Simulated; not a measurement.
# Rb2GeF6: a trial structure relaxed, part 2 of 4

Aim: relax Rb2GeF6 from this start, structure reported for this formula (P-3m1, No. 164), and see where it ends.

DFT PBE, scalar-relativistic, plane waves, PAW. Earlier steps stand in the parts before.

## 3. A loose first relaxation

input.yaml, as its differences from that of step 2:

```diff
@@ -18,3 +18,3 @@
 kpoints:
-  mp_grid: { grid: [6, 6, 4] }
+  mp_grid: { grid: [3, 3, 4] }
 hamiltonian:
@@ -28 +28,6 @@
   eigenvalues: true
+relax:
+  adjacent_minimum: "off"
+  f_tol: 0.04
+  max_steps: 70
+  cell: { stress_tol: 0.4 }
```

The run is started by

```console
> dft run input.yaml --threads 1 --pin off --max-ram 2560MiB --backend cpu --events-out ev --progress --plain --runs-dir out
```

Output:

```text
Warning: RAYON_NUM_THREADS=1 ignored (pool sized by the plan → 1); use --threads N
Engine: dft, x86_64-unknown-linux-gnu
Pseudopotentials: kind: paw
Pseudopotential: Rb, paw, valence charge 9, recommended cutoff 420 eV (normal), Rb.paw
Pseudopotential: Ge, paw, valence charge 14, recommended cutoff 420 eV (normal), Ge.paw
Pseudopotential: F, paw, valence charge 7, recommended cutoff 420 eV (normal), F.paw
Functional definition: PBE
  parameter kappa = 0.804
  parameter beta = 0.06672455060314922
  exchange = pbe_x(kappa = kappa, mu = beta*pi^2/3)
  correlation = pbe_c(beta = beta)
Crystal: 9 atoms, lattice volume = 140.512 Å³
Basis set: ecut = 420 eV, 2753 PW (Γ), exchange–correlation on 80×80×72 points (8 copies of the dense FFT grid, shifted against one another)
Bands: 46, of which v1, the nominal top of the filled ones, is band 37 counted from 1 (36 counted from 0)
Symmetry: 12 space group operations
Space group: P-3m1 (ITA 164), of the structure as read, at distance tolerance 5.2e-5 Å
k-points: 10 of 36
Non-local potential: Rb, projectors of the file, l = 0: 3, l = 1: 2, l = 2: 2
Non-local potential: Ge, projectors of the file, l = 0: 2, l = 1: 2, l = 2: 3, l = 3: 1
Non-local potential: F, projectors of the file, l = 0: 2, l = 1: 2, l = 2: 1
PAW form: soft (Blöchl's): semilocal exchange-correlation on the pseudo side does not see the compensation charge
PAW one-centre angular grid: Rb, 110 points (default); XC on 64 Gauss nodes
PAW one-centre angular grid: Ge, 590 points (default); XC on 64 Gauss nodes
PAW one-centre angular grid: F, 110 points (default); XC on 64 Gauss nodes
Initial density: superposition of atomic densities (neutral atoms: chi_scale 0, normalization atom), corrected by the library's trained network
Initial wavefunctions: pseudopotential atomic-orbital guess
Functional: x = pbe(κ = 0.804, μ = 0.2195149727645171), c = pbe(β = 0.06672455060314922)
SCF iter   1: F=—  HF=-15687.552054 eV  |F-HF|=—  |Δ(HF+E_count)|=         —  Δρ=7.83e-4  dr2=3.97e-4  ethr=1.77e-3  ⟨swp⟩=8.8  Hψ=2010  notcnv=0  defer=5
preconditioner: auto → Resta (q_TF=auto, 2.452 Å⁻¹)  ε∞=2.8  [insulator: Δε(μ)=6.671 eV  Ē_g=20.133 eV  σ=0.100 eV  W_gap=1.00  n_scr=26 (ndim 8)  ℏωp=26.9 eV  f_vac=0.107  D(μ)=0.00/eV (n_scr^D=0)  ε∞_Penn≈2.8]
SCF iter   2: F=—  HF=-15687.555000 eV  |F-HF|=—  |Δ(HF+E_count)|=   2.95e-3  Δρ=4.66e-4  dr2=1.42e-4  ethr=5.37e-7  ⟨swp⟩=3.2  Hψ=1145  notcnv=0  defer=5
SCF iter   3: F=—  HF=-15687.555120 eV  |F-HF|=—  |Δ(HF+E_count)|=   1.21e-4  Δρ=2.32e-4  dr2=3.38e-5  ethr=1.92e-7  ⟨swp⟩=2.0  Hψ=608  notcnv=0  defer=5
SCF iter   4: F=—  HF=-15687.555249 eV  |F-HF|=—  |Δ(HF+E_count)|=   1.28e-4  Δρ=6.95e-5  dr2=4.44e-6  ethr=4.57e-8  ⟨swp⟩=2.0  Hψ=809  notcnv=0  defer=5
SCF iter   5: F=—  HF=-15687.555248 eV  |F-HF|=—  |Δ(HF+E_count)|=   5.97e-7  Δρ=4.16e-5  dr2=1.62e-6  ethr=6.01e-9  ⟨swp⟩=2.9  Hψ=792  notcnv=0  defer=5
SCF iter   6: F=—  HF=-15687.555248 eV  |F-HF|=—  |Δ(HF+E_count)|=   4.52e-7  Δρ=1.26e-5  dr2=1.35e-7  ethr=2.18e-9  ⟨swp⟩=2.2  Hψ=655  notcnv=0  defer=5
SCF iter   7: F=-15687.555249 eV  HF=-15687.555249 eV  |F-HF|=1.47e-9  |Δ(HF+E_count)|=   1.26e-7  Δρ=1.08e-6  dr2=1.15e-9  ethr=1.35e-10  ⟨swp⟩=10.3  Hψ=1980  notcnv=0
SCF 1 converged in 7 iterations: F = -15687.555249 eV  dr2 = 1.15e-9
relax step   1: F+E_penalty+E_count = -15687.55524861 eV  Δ(F+E_penalty+E_count) = +0.000e0 eV  max|allowed force component| = 1.330e0 eV/Å  Δτ_max = 0.0000 Å  P = +7.819 GPa  Ω = 140.512 Å³  (7 SCF iters, dr2 threshold 1.00e-7 eV, accepted)
Crystal: 9 atoms, lattice volume = 154.379 Å³
Basis set: ecut = 420 eV, 2993 PW (Γ), exchange–correlation on 80×80×72 points (8 copies of the dense FFT grid, shifted against one another)
Initial density: handed on by an earlier stage of this run
Initial wavefunctions: those handed on with the density
iter 1 solved again at ethr=1.04e-4 eV; its pass at ethr=3.10e-3 eV (dr2=7.70e-2 eV) is discarded
SCF iter   1: F=—  HF=-15687.772979 eV  |F-HF|=—  |Δ(HF+E_count)|=         —  Δρ=8.68e-3  dr2=7.71e-2  ethr=1.04e-4  ⟨swp⟩=1.4  Hψ=2133  notcnv=0
preconditioner: auto → Resta (q_TF=auto, 2.414 Å⁻¹)  ε∞=2.7  [insulator: Δε(μ)=6.284 eV  Ē_g=19.667 eV  σ=0.100 eV  W_gap=1.00  n_scr=26 (ndim 8)  ℏωp=25.7 eV  f_vac=0.167  D(μ)=0.00/eV (n_scr^D=0)  ε∞_Penn≈2.7]
SCF iter   2: F=—  HF=-15687.750533 eV  |F-HF|=—  |Δ(HF+E_count)|=   2.24e-2  Δρ=4.42e-3  dr2=2.12e-2  ethr=1.04e-4  ⟨swp⟩=2.3  Hψ=783  notcnv=0
SCF iter   3: F=—  HF=-15687.743875 eV  |F-HF|=—  |Δ(HF+E_count)|=   6.66e-3  Δρ=1.56e-3  dr2=3.77e-3  ethr=2.87e-5  ⟨swp⟩=2.0  Hψ=829  notcnv=0
SCF iter   4: F=—  HF=-15687.742565 eV  |F-HF|=—  |Δ(HF+E_count)|=   1.31e-3  Δρ=4.74e-4  dr2=3.46e-4  ethr=5.10e-6  ⟨swp⟩=2.0  Hψ=863  notcnv=0
SCF iter   5: F=—  HF=-15687.742664 eV  |F-HF|=—  |Δ(HF+E_count)|=   9.88e-5  Δρ=2.21e-4  dr2=3.91e-5  ethr=4.68e-7  ⟨swp⟩=2.0  Hψ=791  notcnv=0
SCF iter   6: F=—  HF=-15687.742657 eV  |F-HF|=—  |Δ(HF+E_count)|=   7.39e-6  Δρ=4.74e-5  dr2=2.75e-6  ethr=5.29e-8  ⟨swp⟩=2.0  Hψ=806  notcnv=0
SCF iter   7: F=-15687.742660 eV  HF=-15687.742660 eV  |F-HF|=2.09e-7  |Δ(HF+E_count)|=   3.00e-6  Δρ=8.20e-6  dr2=1.25e-7  ethr=1.22e-9  ⟨swp⟩=10.0  Hψ=2185  notcnv=0
SCF 2 converged in 7 iterations: F = -15687.742660 eV  dr2 = 1.25e-7
relax step   2: F+E_penalty+E_count = -15687.74265984 eV  Δ(F+E_penalty+E_count) = -1.874e-1 eV  max|allowed force component| = 6.724e-1 eV/Å  Δτ_max = 0.0422 Å  P = +1.724 GPa  Ω = 154.379 Å³  energy of the carried Pulay correction = -4.118e-2 eV  (7 SCF iters, dr2 threshold 9.00e-7 eV, accepted)
Crystal: 9 atoms, lattice volume = 150.636 Å³
Basis set: ecut = 420 eV, 2909 PW (Γ), exchange–correlation on 80×80×72 points (8 copies of the dense FFT grid, shifted against one another)
iter 1 solved again at ethr=7.65e-5 eV; its pass at ethr=3.10e-3 eV (dr2=5.66e-2 eV) is discarded
SCF iter   1: F=—  HF=-15687.860995 eV  |F-HF|=—  |Δ(HF+E_count)|=         —  Δρ=1.01e-2  dr2=5.70e-2  ethr=7.65e-5  ⟨swp⟩=2.5  Hψ=2227  notcnv=0
preconditioner: auto → Resta (q_TF=auto, 2.423 Å⁻¹)  ε∞=2.7  [insulator: Δε(μ)=5.893 eV  Ē_g=19.696 eV  σ=0.100 eV  W_gap=1.00  n_scr=26 (ndim 8)  ℏωp=26.0 eV  f_vac=0.139  D(μ)=0.00/eV (n_scr^D=0)  ε∞_Penn≈2.7]
SCF iter   2: F=—  HF=-15687.849458 eV  |F-HF|=—  |Δ(HF+E_count)|=   1.15e-2  Δρ=4.57e-3  dr2=8.02e-3  ethr=7.65e-5  ⟨swp⟩=2.0  Hψ=640  notcnv=0
SCF iter   3: F=—  HF=-15687.848872 eV  |F-HF|=—  |Δ(HF+E_count)|=   5.86e-4  Δρ=1.78e-3  dr2=1.37e-3  ethr=1.08e-5  ⟨swp⟩=3.0  Hψ=896  notcnv=0
SCF iter   4: F=—  HF=-15687.848746 eV  |F-HF|=—  |Δ(HF+E_count)|=   1.26e-4  Δρ=2.52e-4  dr2=8.77e-5  ethr=1.85e-6  ⟨swp⟩=2.1  Hψ=653  notcnv=0
SCF iter   5: F=—  HF=-15687.848800 eV  |F-HF|=—  |Δ(HF+E_count)|=   5.39e-5  Δρ=7.62e-5  dr2=6.77e-6  ethr=1.18e-7  ⟨swp⟩=2.0  Hψ=696  notcnv=0
SCF iter   6: F=—  HF=-15687.848799 eV  |F-HF|=—  |Δ(HF+E_count)|=   1.59e-6  Δρ=4.05e-5  dr2=1.11e-6  ethr=1.22e-9  ⟨swp⟩=9.2  Hψ=2383  notcnv=0
SCF iter   7: F=-15687.848800 eV  HF=-15687.848800 eV  |F-HF|=4.03e-8  |Δ(HF+E_count)|=   1.00e-6  Δρ=4.76e-6  dr2=2.94e-8  ethr=1.22e-9  ⟨swp⟩=5.3  Hψ=1656  notcnv=0
SCF 3 converged in 7 iterations: F = -15687.848800 eV  dr2 = 2.94e-8
relax step   3: F+E_penalty+E_count = -15687.84879964 eV  Δ(F+E_penalty+E_count) = -1.061e-1 eV  max|allowed force component| = 1.418e-1 eV/Å  Δτ_max = 0.0393 Å  P = +0.405 GPa  Ω = 150.636 Å³  energy of the carried Pulay correction = -3.045e-2 eV  (7 SCF iters, dr2 threshold 9.00e-7 eV, accepted)
Crystal: 9 atoms, lattice volume = 149.942 Å³
Basis set: ecut = 420 eV, 2885 PW (Γ), exchange–correlation on 80×80×72 points (8 copies of the dense FFT grid, shifted against one another)
iter 1 solved again at ethr=3.16e-6 eV; its pass at ethr=3.10e-3 eV (dr2=2.34e-3 eV) is discarded
SCF iter   1: F=—  HF=-15687.855449 eV  |F-HF|=—  |Δ(HF+E_count)|=         —  Δρ=2.35e-3  dr2=2.47e-3  ethr=3.16e-6  ⟨swp⟩=2.0  Hψ=2055  notcnv=0
preconditioner: auto → Resta (q_TF=auto, 2.425 Å⁻¹)  ε∞=2.7  [insulator: Δε(μ)=5.880 eV  Ē_g=19.723 eV  σ=0.100 eV  W_gap=1.00  n_scr=26 (ndim 8)  ℏωp=26.1 eV  f_vac=0.136  D(μ)=0.00/eV (n_scr^D=0)  ε∞_Penn≈2.7]
SCF iter   2: F=—  HF=-15687.855051 eV  |F-HF|=—  |Δ(HF+E_count)|=   3.97e-4  Δρ=1.06e-3  dr2=3.25e-4  ethr=3.16e-6  ⟨swp⟩=2.0  Hψ=631  notcnv=0
SCF iter   3: F=—  HF=-15687.855090 eV  |F-HF|=—  |Δ(HF+E_count)|=   3.89e-5  Δρ=4.63e-4  dr2=6.89e-5  ethr=4.39e-7  ⟨swp⟩=3.0  Hψ=854  notcnv=0
SCF iter   4: F=—  HF=-15687.855092 eV  |F-HF|=—  |Δ(HF+E_count)|=   1.58e-6  Δρ=4.03e-5  dr2=2.62e-6  ethr=9.31e-8  ⟨swp⟩=2.7  Hψ=814  notcnv=0
SCF iter   5: F=-15687.855091 eV  HF=-15687.855092 eV  |F-HF|=1.41e-7  |Δ(HF+E_count)|=   1.73e-7  Δρ=1.47e-5  dr2=2.70e-7  ethr=1.22e-9  ⟨swp⟩=7.5  Hψ=2165  notcnv=0
SCF 4 converged in 5 iterations: F = -15687.855091 eV  dr2 = 2.70e-7
relax step   4: F+E_penalty+E_count = -15687.85509147 eV  Δ(F+E_penalty+E_count) = -6.292e-3 eV  max|allowed force component| = 1.497e-2 eV/Å  Δτ_max = 0.0090 Å  P = +0.050 GPa  Ω = 149.942 Å³  energy of the carried Pulay correction = -2.843e-2 eV  (5 SCF iters, dr2 threshold 9.00e-7 eV, accepted)
Initial wavefunctions: pseudopotential atomic-orbital guess (no wavefunctions were taken with the density)
iter 1 solved again at ethr=4.83e-7 eV; its pass at ethr=3.10e-3 eV (dr2=3.57e-4 eV) is discarded
SCF iter   1: F=—  HF=-15687.882086 eV  |F-HF|=—  |Δ(HF+E_count)|=         —  Δρ=1.07e-3  dr2=1.74e-4  ethr=4.83e-7  ⟨swp⟩=3.1  Hψ=3167  notcnv=0
preconditioner: auto → Resta (q_TF=auto, 2.425 Å⁻¹)  ε∞=2.7  [insulator: Δε(μ)=5.898 eV  Ē_g=19.732 eV  σ=0.100 eV  W_gap=1.00  n_scr=26 (ndim 8)  ℏωp=26.1 eV  f_vac=0.136  D(μ)=0.00/eV (n_scr^D=0)  ε∞_Penn≈2.7]
SCF iter   2: F=—  HF=-15687.895220 eV  |F-HF|=—  |Δ(HF+E_count)|=   1.31e-2  Δρ=4.87e-4  dr2=4.34e-5  ethr=2.35e-7  ⟨swp⟩=2.0  Hψ=760  notcnv=0
SCF iter   3: F=—  HF=-15687.898979 eV  |F-HF|=—  |Δ(HF+E_count)|=   3.76e-3  Δρ=2.23e-4  dr2=6.10e-6  ethr=5.87e-8  ⟨swp⟩=2.1  Hψ=589  notcnv=0
SCF iter   4: F=—  HF=-15687.899967 eV  |F-HF|=—  |Δ(HF+E_count)|=   9.88e-4  Δρ=1.02e-5  dr2=5.69e-8  ethr=8.25e-9  ⟨swp⟩=2.0  Hψ=830  notcnv=0
SCF iter   5: F=—  HF=-15687.899967 eV  |F-HF|=—  |Δ(HF+E_count)|=   1.07e-7  Δρ=3.19e-6  dr2=1.35e-8  ethr=7.78e-12  ⟨swp⟩=7.9  Hψ=1918  notcnv=0
SCF iter   6: F=-15687.899967 eV  HF=-15687.899967 eV  |F-HF|=2.36e-9  |Δ(HF+E_count)|=   4.90e-8  Δρ=8.07e-7  dr2=1.22e-9  ethr=7.78e-12  ⟨swp⟩=4.3  Hψ=1486  notcnv=0
SCF 5 converged in 6 iterations: F = -15687.899967 eV  dr2 = 1.22e-9
relax step   5: F+E_penalty+E_count = -15687.89996704 eV  Δ(F+E_penalty+E_count) = -4.488e-2 eV  max|allowed force component| = 1.553e-2 eV/Å  Δτ_max = 0.0000 Å  P = +0.638 GPa  Ω = 149.942 Å³  stress off target by 6.57e-1 GPa  SCF on the basis re-selected at this cell (its energy is not comparable with the rows above)  (6 SCF iters)
basis re-selected at this cell: Δ(F+E_penalty+E_count) = -4.488e-2 eV, ΔP = +0.587 GPa vs the last step (what re-selecting the basis moved, of the pressure what is left beyond the Pulay correction that the steps carried, after the strain that the cell walked since its last selection, with what the two solves' SCF thresholds leave and, on support functions, any second-order correction that the steps lacked; it is no measure of the basis error at this ecutwfc). This SCF's stress stands 6.57e-1 GPa from its target on what of the cell is left free (relax.cell.stress_tol is 4.00e-1 GPa) and its largest allowed force component is 1.55e-2 eV/Å (relax.f_tol is 4.00e-2 eV/Å): not within both, so this SCF does not close the relaxation
Crystal: 9 atoms, lattice volume = 152.289 Å³
Basis set: ecut = 420 eV, 2981 PW (Γ), exchange–correlation on 80×80×72 points (8 copies of the dense FFT grid, shifted against one another)
iter 1 solved again at ethr=3.39e-6 eV; its pass at ethr=3.10e-3 eV (dr2=2.51e-3 eV) is discarded
SCF iter   1: F=—  HF=-15687.898742 eV  |F-HF|=—  |Δ(HF+E_count)|=         —  Δρ=2.01e-3  dr2=2.54e-3  ethr=3.39e-6  ⟨swp⟩=1.0  Hψ=1995  notcnv=0
preconditioner: auto → Resta (q_TF=auto, 2.419 Å⁻¹)  ε∞=2.7  [insulator: Δε(μ)=5.876 eV  Ē_g=19.665 eV  σ=0.100 eV  W_gap=1.00  n_scr=26 (ndim 8)  ℏωp=25.9 eV  f_vac=0.145  D(μ)=0.00/eV (n_scr^D=0)  ε∞_Penn≈2.7]
SCF iter   2: F=—  HF=-15687.898162 eV  |F-HF|=—  |Δ(HF+E_count)|=   5.80e-4  Δρ=9.91e-4  dr2=5.62e-4  ethr=3.39e-6  ⟨swp⟩=2.1  Hψ=749  notcnv=0
SCF iter   3: F=—  HF=-15687.898086 eV  |F-HF|=—  |Δ(HF+E_count)|=   7.60e-5  Δρ=3.71e-4  dr2=1.41e-4  ethr=7.59e-7  ⟨swp⟩=2.0  Hψ=830  notcnv=0
SCF iter   4: F=—  HF=-15687.898045 eV  |F-HF|=—  |Δ(HF+E_count)|=   4.11e-5  Δρ=7.47e-5  dr2=6.63e-6  ethr=1.91e-7  ⟨swp⟩=2.0  Hψ=742  notcnv=0
SCF iter   5: F=-15687.898046 eV  HF=-15687.898046 eV  |F-HF|=1.30e-7  |Δ(HF+E_count)|=   1.55e-6  Δρ=9.79e-6  dr2=1.28e-7  ethr=1.22e-9  ⟨swp⟩=6.7  Hψ=2628  notcnv=0
SCF 6 converged in 5 iterations: F = -15687.898046 eV  dr2 = 1.28e-7
relax step   6: F+E_penalty+E_count = -15687.89804635 eV  Δ(F+E_penalty+E_count) = +1.921e-3 eV  max|allowed force component| = 6.468e-3 eV/Å  Δτ_max = 0.0077 Å  P = +0.193 GPa  Ω = 152.289 Å³  energy of the carried Pulay correction = -7.481e-3 eV  (5 SCF iters, dr2 threshold 9.00e-7 eV, accepted)
iter 1 solved again at ethr=1.62e-7 eV; its pass at ethr=3.10e-3 eV (dr2=1.20e-4 eV) is discarded
SCF iter   1: F=—  HF=-15687.901593 eV  |F-HF|=—  |Δ(HF+E_count)|=         —  Δρ=3.33e-4  dr2=9.14e-6  ethr=1.62e-7  ⟨swp⟩=3.3  Hψ=3224  notcnv=0
preconditioner: auto → Resta (q_TF=auto, 2.419 Å⁻¹)  ε∞=2.7  [insulator: Δε(μ)=5.851 eV  Ē_g=19.659 eV  σ=0.100 eV  W_gap=1.00  n_scr=26 (ndim 8)  ℏωp=25.9 eV  f_vac=0.144  D(μ)=0.00/eV (n_scr^D=0)  ε∞_Penn≈2.7]
SCF iter   2: F=—  HF=-15687.904780 eV  |F-HF|=—  |Δ(HF+E_count)|=   3.19e-3  Δρ=1.61e-4  dr2=2.44e-6  ethr=1.23e-8  ⟨swp⟩=2.0  Hψ=760  notcnv=0
SCF iter   3: F=—  HF=-15687.905724 eV  |F-HF|=—  |Δ(HF+E_count)|=   9.43e-4  Δρ=6.58e-5  dr2=3.12e-7  ethr=3.30e-9  ⟨swp⟩=2.0  Hψ=661  notcnv=0
SCF iter   4: F=—  HF=-15687.905901 eV  |F-HF|=—  |Δ(HF+E_count)|=   1.77e-4  Δρ=2.48e-6  dr2=5.05e-9  ethr=7.78e-12  ⟨swp⟩=6.1  Hψ=2292  notcnv=0
SCF iter   5: F=-15687.905901 eV  HF=-15687.905901 eV  |F-HF|=1.06e-8  |Δ(HF+E_count)|=   5.02e-9  Δρ=8.99e-7  dr2=1.29e-9  ethr=6.82e-12  ⟨swp⟩=4.1  Hψ=1324  notcnv=0
SCF 7 converged in 5 iterations: F = -15687.905901 eV  dr2 = 1.29e-9
relax step   7: F+E_penalty+E_count = -15687.90590087 eV  Δ(F+E_penalty+E_count) = -7.855e-3 eV  max|allowed force component| = 6.807e-3 eV/Å  Δτ_max = 0.0000 Å  P = +0.230 GPa  Ω = 152.289 Å³  stress off target by 2.90e-1 GPa  SCF on the basis re-selected at this cell (its energy is not comparable with the rows above)  (5 SCF iters)
basis re-selected at this cell: Δ(F+E_penalty+E_count) = -7.855e-3 eV, ΔP = +0.038 GPa vs the last step (what re-selecting the basis moved, of the pressure what is left beyond the Pulay correction that the steps carried, after the strain that the cell walked since its last selection, with what the two solves' SCF thresholds leave and, on support functions, any second-order correction that the steps lacked; it is no measure of the basis error at this ecutwfc). This SCF's stress stands 2.90e-1 GPa from its target on what of the cell is left free (relax.cell.stress_tol is 4.00e-1 GPa) and its largest allowed force component is 6.81e-3 eV/Å (relax.f_tol is 4.00e-2 eV/Å): within both
SCF converged after 5 iterations
Free energy (F): -15687.905901 eV
Harris-Foulkes:  -15687.905901 eV  (|F-HF|=1.06e-8)
Internal energy: -15687.905901 eV  (E = F + TS)
E sigma→0 (E₀):  -15687.905901 eV
Fermi energy:    4.110057 eV
--- Per-component energies (eV) ---
  E_band       = -593.664616
  E_kinetic    = 1737.469686
  E_local      = -8536.522046  (includes V_loc(G=0)·N_el)
  E_nonlocal   = 1212.814803
  E_hartree    = 3371.042618
  E_xc         = -815.714871
  E_vxc        = -952.741991  (∫ρ·V_xc dr)
  E_paw        = -8467.187423  (= ΣΔE_a)
  E_vpaw       = -796.782998  (= ΣTr[D̂ρ^β])
  E_aug_tail   = 0.012409  (compensation charges beyond the density's cutoff)
  E_ewald      = -4189.821077
  E_smearing   = -0.000000  (= −TS)
  E_closure    = -0.000000  (closes the sum)
  Σ components = -15687.905901   (vs F -15687.905901, Δ=0.00e0)
--- Forces (eV/Å), atoms counted from 1 ---
  atom   1  Rb     0.00000000     0.00000000     0.00234610
  atom   2  Rb     0.00000000    -0.00000000    -0.00234610
  atom   3  Ge     0.00000000     0.00000000     0.00000000
  atom   4  F      0.00589524    -0.00340362    -0.00159999
  atom   5  F      0.00000000     0.00680723    -0.00159999
  atom   6  F     -0.00589524    -0.00340362    -0.00159999
  atom   7  F     -0.00589524     0.00340362     0.00159999
  atom   8  F      0.00589524     0.00340362     0.00159999
  atom   9  F     -0.00000000    -0.00680723     0.00159999
  max |Σ_I F_I| component: 1.73e-18 eV/Å
--- Stress (GPa, compression-positive) ---
        0.200160      -0.000000       0.000000
       -0.000000       0.200160       0.000000
        0.000000       0.000000       0.290280
  P = ⅓ Tr σ = 0.2302 GPa (2.302 kbar)
--- Band table (eV; the first three rows and the last of 10) ---
  k-point 0: bands = ["-21.3886", "-21.3886", "-21.2355", "-21.1372", "-20.7539", "-20.7520", "-20.7520", "-19.6522", "-18.8442", "-18.8442", "-18.7465", "-17.7829", "-17.7829", "-5.5275", "-5.5019", "-5.5019", "-5.2167", "-5.2167", "-5.1771", "-4.8410", "-2.0813", "-2.0371", "-2.0371", "-0.6322", "-0.3104", "-0.3104", "0.1403", "0.1403", "0.4456", "0.4456", "0.4519", "0.6348", "0.6348", "0.8403", "1.1380", "1.1748", "1.1748", "7.0341", "10.7917", "10.8836", "11.9483", "11.9483", "11.9689", "11.9689", "12.6822", "12.6822"]
  k-point 1: bands = ["-21.3900", "-21.3900", "-21.2165", "-21.1450", "-20.7539", "-20.7520", "-20.7520", "-19.6495", "-18.8321", "-18.8321", "-18.7672", "-17.7939", "-17.7939", "-5.4917", "-5.4917", "-5.4670", "-5.3434", "-5.2624", "-5.2624", "-4.7494", "-2.0494", "-1.9815", "-1.9815", "-0.4589", "-0.3843", "-0.3843", "0.1000", "0.1000", "0.4849", "0.5439", "0.5932", "0.5932", "0.6129", "0.6129", "1.1011", "1.1836", "1.1836", "7.5059", "10.3519", "11.2205", "11.2205", "11.7700", "11.9651", "11.9651", "13.2785", "13.5414"]
  k-point 2: bands = ["-21.3914", "-21.3914", "-21.1876", "-21.1624", "-20.7539", "-20.7520", "-20.7520", "-19.6468", "-18.8197", "-18.8197", "-18.7881", "-17.8051", "-17.8051", "-5.4921", "-5.4686", "-5.4686", "-5.3696", "-5.3209", "-5.3209", "-4.7125", "-2.0028", "-1.9256", "-1.9256", "-0.4440", "-0.4440", "-0.2008", "0.0721", "0.0721", "0.1619", "0.5222", "0.5905", "0.5905", "0.7330", "0.7330", "1.0593", "1.1703", "1.1703", "8.0057", "10.3602", "11.0770", "11.0770", "11.5737", "11.5737", "12.0403", "13.7649", "13.8871"]
  k-point 9: bands = ["-21.3946", "-21.3946", "-21.1611", "-21.1611", "-20.7544", "-20.7515", "-20.7515", "-19.6443", "-18.8376", "-18.8376", "-18.7803", "-17.8185", "-17.8185", "-5.4291", "-5.4291", "-5.3769", "-5.1864", "-5.1864", "-5.1723", "-4.8222", "-2.0827", "-2.0827", "-1.8848", "-0.5920", "-0.5920", "-0.0885", "0.0223", "0.0223", "0.3026", "0.3435", "0.3435", "0.3578", "0.7168", "0.7168", "0.9413", "1.0944", "1.0944", "8.4204", "11.4895", "11.4895", "11.7733", "12.0862", "12.0862", "12.3992", "12.6582", "13.9255"]
--- Relaxed structure (5 steps of the walk, 5 accepted, 2 SCFs on fresh bases) ---
  F+E_penalty+E_count = -15687.90590087 eV   max|allowed force component| = 6.807e-3 eV/Å   (the final SCF, on the basis selected at the relaxed cell)
  cell:  # Å, volume = 152.2888 Å³
    - [5.962362234042276, 1.7995856653541763e-31, 4.2632265368443687e-17]
    - [-2.981181117021138, 5.163557161245551, -1.065806634211106e-17]
    - [3.508737430384899e-17, 1.0128852499741991e-17, 4.946531019903731]
  atoms:
    - { symbol: Rb, position: [0.33333333333333337, 0.6666666666666669, 0.703451723636844] }
    - { symbol: Rb, position: [0.6666666666666669, 0.3333333333333333, 0.29654827636315584] }
    - { symbol: Ge, position: [-9.670105163339752e-20, -1.9120712210993547e-20, -1.5290997932525787e-18] }
    - { symbol: F, position: [0.1470248233524351, 0.8529751766475652, 0.20909809745670396] }
    - { symbol: F, position: [0.14702482335243497, 0.29404964670486994, 0.20909809745670396] }
    - { symbol: F, position: [0.7059503532951301, 0.8529751766475652, 0.20909809745670396] }
    - { symbol: F, position: [0.8529751766475648, 0.14702482335243502, 0.7909019025432961] }
    - { symbol: F, position: [0.29404964670487005, 0.14702482335243502, 0.7909019025432961] }
    - { symbol: F, position: [0.852975176647565, 0.70595035329513, 0.7909019025432961] }
```

Wall time 17 s (1 thread of Intel Xeon 6975P-C (Granite Rapids), shared host); peak memory 0.48 GiB.

Relaxation path:

| step | energy from step 1 (eV/cell) | largest force component (eV/Å) | pressure (GPa) | volume (Å³) |
| --- | --- | --- | --- | --- |
| 1 | 0.0000 | 1.3304 | 7.82 | 140.51 |
| 2 | -0.1874 | 0.6724 | 1.72 | 154.38 |
| 3 | -0.2936 | 0.1418 | 0.41 | 150.64 |
| 4 | -0.2998 | 0.0150 | 0.05 | 149.94 |
| 5 | -0.3447 | 0.0155 | 0.64 | 149.94 |
| 6 | -0.3428 | 0.0065 | 0.19 | 152.29 |
| 7 | -0.3507 | 0.0068 | 0.23 | 152.29 |

Step 1 is the start. Steps 5, 7 each repeat the geometry before them on a plane-wave basis chosen anew, so the energy can jump there without any move. The walk judges its steps with a correction for the finite basis (Pulay term) that this column leaves out, so accepted steps can climb here and lower ones be refused.

|  | before | after | change |
| --- | --- | --- | --- |
| a (Å) | 5.820 | 5.962 | +2.4 % |
| b (Å) | 5.820 | 5.962 | +2.4 % |
| c (Å) | 4.790 | 4.947 | +3.3 % |
| volume (Å³/atom) | 15.61 | 16.92 | +8.4 % |
| shortest distance (Å) | 1.774 | 1.837 | +3.5 % |
| space group (0.01 Å) | P-3m1 | P-3m1 | same |

Forces and stress were held to the start's 12 operations: a distortion of lower symmetry was not tested.

(Part 2 of 4 ends here.)
